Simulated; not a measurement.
# LaAg: stress in a strained cell, part 2 of 2

LaAg is deformed so: zz strain of -2 %. What stress and forces result, by LAPW, PAW and all-electron datasets made for the crystal?

DFT PBEsol; a database cell (COD). «Crystal datasets» are all-electron PAW datasets made for this crystal.

## (5) All-electron PAW on datasets made for the crystal

input.yaml reads:

```yaml
crystal:
  lattice:
    - [3.76, 0.0, 0.0]
    - [0.0, 3.76, 0.0]
    - [0.0, 0.0, 3.6848]
  atoms:
    - { symbol: La, position: [0.5, 0.5, 0.5] }
    - { symbol: Ag, position: [0.0, 0.0, 0.0] }
kpoints:
  mp_grid: { grid: [9, 9, 9] }
scf:
  occupations: { method: fermi_dirac, width: 0.08 }
hamiltonian:
  xc: pbesol
  pseudopotentials: { kind: all_electron, datasets: crystal }
output:
  forces: true
  stress: true
  eigenvalues: true
  efg: { contact_densities: true }
```

The run is started by

```sh
> dft run input.yaml --threads 1 --pin off --max-ram 3072MiB --backend cpu --events-out ev --progress --plain --runs-dir out
```

Output:

```text
hamiltonian.pseudopotentials.datasets: crystal makes datasets for this crystal and solves the spheres of its atoms anew in each pass: cutoff 260.0 eV, the density's 1040.0 eV; for an error of 0.50 meV an atom under PBE, 1.0 meV for the cell; an energy difference from a run of another recipe may be off by several times the error for the cell, under r2SCAN by more, where some 0.1 meV an atom stays at smaller errors; Ag in spheres of 1.376 Å, 11 of its electrons in bands, 8 on its site; La in spheres of 1.376 Å, 11 of its electrons in bands; only band paths and densities of states list, in semicore columns, the levels of the semicore shells that are solved separately: 4s of Ag, 4p of Ag
band count auto-derived: 24 (N_el = 22.0; filled up to band 11; 15 by the electrons, moments and atoms)
Ag, La: output.efg is read without spin–orbit coupling, which moves field gradients at and beside such atoms by some per cent and up to a factor of two; PAW files take it under magnetization.noncollinear and magnetization.spin_orbit
Engine: dft
Pseudopotentials: kind: all_electron
Pseudopotential: La, paw, valence charge 11, recommended cutoff 260 eV (normal), Koelling and Harmon's equation, gaussian nucleus
Pseudopotential: Ag, paw, valence charge 19, recommended cutoff 260 eV (normal), Koelling and Harmon's equation, gaussian nucleus
Functional definition: PBEsol
  exchange = pbesol_x
  correlation = pbesol_c
Crystal: 2 atoms, lattice volume = 52.094 Å³
Basis set: ecut = 260 eV, 477 PW (Γ), exchange–correlation on 40×40×40 points (8 copies of the dense FFT grid, shifted against one another)
Bands: 24, of which v1, the nominal top of the filled ones, is band 11 counted from 1 (10 counted from 0)
Symmetry: 16 space group operations
Space group: P4/mmm (ITA 123), of the structure as read, at distance tolerance 3.7e-5 Å
k-points: 75 of 729
Non-local potential: La, projectors of the file, l = 0: 2, l = 1: 2, l = 2: 1, l = 3: 2
Non-local potential: Ag, projectors of the file, l = 0: 1, l = 1: 1, l = 2: 2
PAW form: soft (Blöchl's): semilocal exchange-correlation on the pseudo side does not see the compensation charge
PAW one-centre angular grid: La, 590 points (default); XC on its mesh's 1849 points in the sphere
PAW one-centre angular grid: Ag, 590 points (default); XC on its mesh's 1875 points in the sphere
Initial density: superposition of atomic densities (neutral atoms: chi_scale 0, normalization atom)
Initial wavefunctions: pseudopotential atomic-orbital guess
Functional: x = pbesol(κ = 0.804, μ = 0.12345679012345678), c = pbesol(β = 0.046)
iter 1 solved again at ethr=2.61e-2 eV; its pass at ethr=1.00e-1 eV (dr2=5.75e0 eV) is discarded
SCF iter   1: F=—  HF=-375608.931173 eV  |F-HF|=—  |Δ(HF+E_count)|=         —  Δρ=9.26e-2  dr2=5.74e0  ethr=2.61e-2  ⟨swp⟩=2.0  Hψ=10476  notcnv=0
preconditioner: auto → none  [metal: Δε(μ)=0.056 eV  Ē_g=9.723 eV  σ=0.080 eV  W_gap=0.17  n_scr=6 (ndim 8)  ℏωp=23.0 eV  f_vac=0.000  D(μ)=2.21/eV (n_scr^D=18)  sad-step TF]
iter 2 solved again at ethr=4.73e-4 eV; its pass at ethr=2.61e-2 eV (dr2=1.04e-1 eV) is discarded
SCF iter   2: F=—  HF=-375608.063002 eV  |F-HF|=—  |Δ(HF+E_count)|=   8.68e-1  Δρ=1.22e-2  dr2=9.46e-2  ethr=4.73e-4  ⟨swp⟩=3.2  Hψ=7457  notcnv=0  defer=3
eigensolver tolerance schedule: the retry pair's looser diagonalisation over-reported the residual by 0.10 of it (diagonalisation noise at 0.10 of the residual, at the tolerance the schedule requests for it); recorded, not acted on — ethr = c·dr2/N_el stays at c = 1.0e-1
SCF iter   3: F=—  HF=-375607.895150 eV  |F-HF|=—  |Δ(HF+E_count)|=   1.68e-1  Δρ=5.70e-3  dr2=1.99e-2  ethr=4.30e-4  ⟨swp⟩=2.1  Hψ=3508  notcnv=0
SCF iter   4: F=—  HF=-375607.889841 eV  |F-HF|=—  |Δ(HF+E_count)|=   5.31e-3  Δρ=5.41e-3  dr2=1.81e-2  ethr=9.05e-5  ⟨swp⟩=3.0  Hψ=4538  notcnv=0  defer=1
SCF iter   5: F=—  HF=-375607.891308 eV  |F-HF|=—  |Δ(HF+E_count)|=   1.47e-3  Δρ=1.55e-3  dr2=1.71e-3  ethr=8.21e-5  ⟨swp⟩=3.0  Hψ=2921  notcnv=0  defer=1
SCF iter   6: F=—  HF=-375607.892647 eV  |F-HF|=—  |Δ(HF+E_count)|=   1.34e-3  Δρ=2.26e-4  dr2=2.30e-5  ethr=7.79e-6  ⟨swp⟩=3.0  Hψ=4175  notcnv=0
SCF iter   7: F=—  HF=-375607.892653 eV  |F-HF|=—  |Δ(HF+E_count)|=   5.73e-6  Δρ=9.77e-5  dr2=8.63e-6  ethr=1.05e-7  ⟨swp⟩=3.1  Hψ=3296  notcnv=0
SCF iter   8: F=—  HF=-375607.892651 eV  |F-HF|=—  |Δ(HF+E_count)|=   2.62e-6  Δρ=2.92e-5  dr2=1.56e-7  ethr=3.92e-8  ⟨swp⟩=2.9  Hψ=2855  notcnv=0
SCF iter   9: F=-375607.892651 eV  HF=-375607.892651 eV  |F-HF|=1.14e-8  |Δ(HF+E_count)|=   6.43e-8  Δρ=4.50e-6  dr2=1.75e-8  ethr=7.09e-10  ⟨swp⟩=3.4  Hψ=3387  notcnv=0
SCF 1 converged in 9 iterations: F = -375607.892651 eV  dr2 = 1.75e-8
  Residual-converged pass: ⟨swp⟩=4.1  Hψ=3930  notcnv=0  max |occ|·‖R‖ = 5.0e-6 eV (tolerance 5.3e-6 eV)  dr2=1.83e-8  dr2_onsite=5.98e-9  max |Δocc| = 2.3e-8
SCF converged after 9 iterations
Free energy (F): -375607.892651 eV
Harris-Foulkes:  -375607.892651 eV  (|F-HF|=1.14e-8)
Internal energy: -375607.854311 eV  (E = F + TS)
E sigma→0 (E₀):  -375607.873481 eV
Entropy (-TS):   -0.038340 eV (-19.170 meV/atom)
Past the cutoff: the bands carry plane waves up to 1.75 times it, of which those up to 1.5 times it add -0.000480 eV an atom, each by itself; the spheres take 0.000288 eV an atom off the energy for waves past 1.75 times it
By the cutoff:   a pressure is off by up to 0.006 GPa (1.2 times the spheres' own share and the shells' term, over an atom's volume, and 0.004 GPa: a bound that held against runs at twice the plane waves)
Past the cutoffs: a stress includes 0.0011 GPa for waves and charges beyond them, in addition to the slope of what the spheres take
In the spheres:  the bands' charges fall short by 6.1e-6 e at most (sound up to 1e-3), those of shells solved beside the bands by 2.9e-7 e (sound up to 5e-4)
Fermi energy:    16.274612 eV
--- Per-component energies (eV) ---
  The terms above E_closure are by the made datasets' own strengths, without shells solved beside the bands.
--- Forces (eV/Å), atoms counted from 1 ---
  atom   1  La     0.00000000    -0.00000000    -0.00000000
  atom   2  Ag    -0.00000000     0.00000000     0.00000000
  max |Σ_I F_I| component: 1.81e-29 eV/Å
--- Stress (GPa, compression-positive) ---
        0.798845       0.000000       0.000000
        0.000000       0.798845      -0.000000
        0.000000      -0.000000       1.143668
  P = ⅓ Tr σ = 0.9138 GPa (9.138 kbar)
  It holds what live shells' own plane waves past their cutoff add
--- PAW observables at the nuclei: V_zz in 10²¹ V/m², potentials from the cell's mean, atoms counted from 1 ---
  atom   1  La V_zz =    +1.413757   η = 0.0000   by run symmetry: allowed
            electrostatic potential = -9876.238804 V   contact ρ = 2243611.385486 e/Å³
  atom   2  Ag V_zz =    -0.243264   η = 0.0000   by run symmetry: allowed
            electrostatic potential = -7478.161909 V   contact ρ = 947051.045930 e/Å³
--- Band table (eV; the first three rows and the last of 75) ---
  k-point 0: bands = ["-16.6647", "-0.0186", "-0.0186", "0.0493", "10.8773", "10.8821", "10.9485", "11.5583", "11.5979", "11.5979", "16.4423", "16.5186", "17.9416", "17.9416", "17.9687", "17.9687", "17.9913", "17.9965", "18.2373", "21.0581", "21.1784"]
  k-point 1: bands = ["-16.6550", "-0.0746", "-0.0100", "-0.0100", "10.9079", "10.9759", "11.1708", "11.5657", "11.5921", "11.5921", "16.4837", "16.5753", "17.9145", "17.9317", "17.9317", "17.9887", "17.9902", "17.9902", "18.2424", "20.4128", "20.4128"]
  k-point 2: bands = ["-16.6300", "-0.3720", "0.0118", "0.0118", "10.9878", "11.2081", "11.5798", "11.5798", "11.5845", "11.7730", "16.3908", "16.7543", "17.7131", "17.8893", "17.8893", "17.9694", "18.0436", "18.0436", "18.2560", "19.3779", "19.3779"]
  k-point 74: bands = ["-16.4620", "-0.6491", "-0.5733", "-0.5731", "11.4634", "11.5223", "11.5291", "11.9412", "11.9740", "14.3216", "14.6282", "14.6841", "16.7345", "17.9937", "18.0084", "18.0164", "18.2690", "18.2864", "18.2924", "19.9529", "22.0023"]
```

Run time: 9 s. Hardware: 1 thread of Intel Xeon 6975P-C (Granite Rapids), shared host; peak memory 0.62 GiB.

Result: pressure 0.91 GPa; no gap; Vzz La1 1.41 (η = 0.00), Ag2 -0.24 (η = 0.00) (10²¹ V/m²).

## (6) Side by side

Stress (GPa, compression positive):

| method | xx | yy | zz | yz | xz | xy |
| --- | --- | --- | --- | --- | --- | --- |
| LAPW | 0.80 | 0.80 | 1.14 | 0.00 | 0.00 | 0.00 |
| PAW | 0.79 | 0.79 | 1.13 | 0.00 | 0.00 | 0.00 |
| crystal datasets | 0.80 | 0.80 | 1.14 | 0.00 | 0.00 | 0.00 |

```
          method  pressure (GPa)  Vzz La1 (10²¹ V/m²)  Vzz Ag2 (10²¹ V/m²)  SCF cycles, all passes
            LAPW            0.91                    –                    –                      11
             PAW            0.90                 1.42                -0.24                       6
crystal datasets            0.91                 1.41                -0.24                       9
```

## (7) Outcome

This closing draws on all 2 parts.

| quantity | value |
| --- | --- |
| pressure | LAPW 0.91, PAW 0.90, crystal datasets 0.91 GPa |
| largest shear or deviatoric stress (LAPW) | 0.23 GPa |

What this shows: The largest part of the stress beyond the pressure is 0.23 GPa in size, in the zz component; the atoms are carried along and not relaxed. No run of the undeformed cell stands beside it, so the pressure holds what the given cell had before the change. PAW: stress within 0.01 GPa of LAPW. Crystal datasets: stress within 0.01 GPa of LAPW. Spin-orbit coupling is left out, though the cell holds La; in elements this heavy it can shift bands and gaps by tenths of an eV.
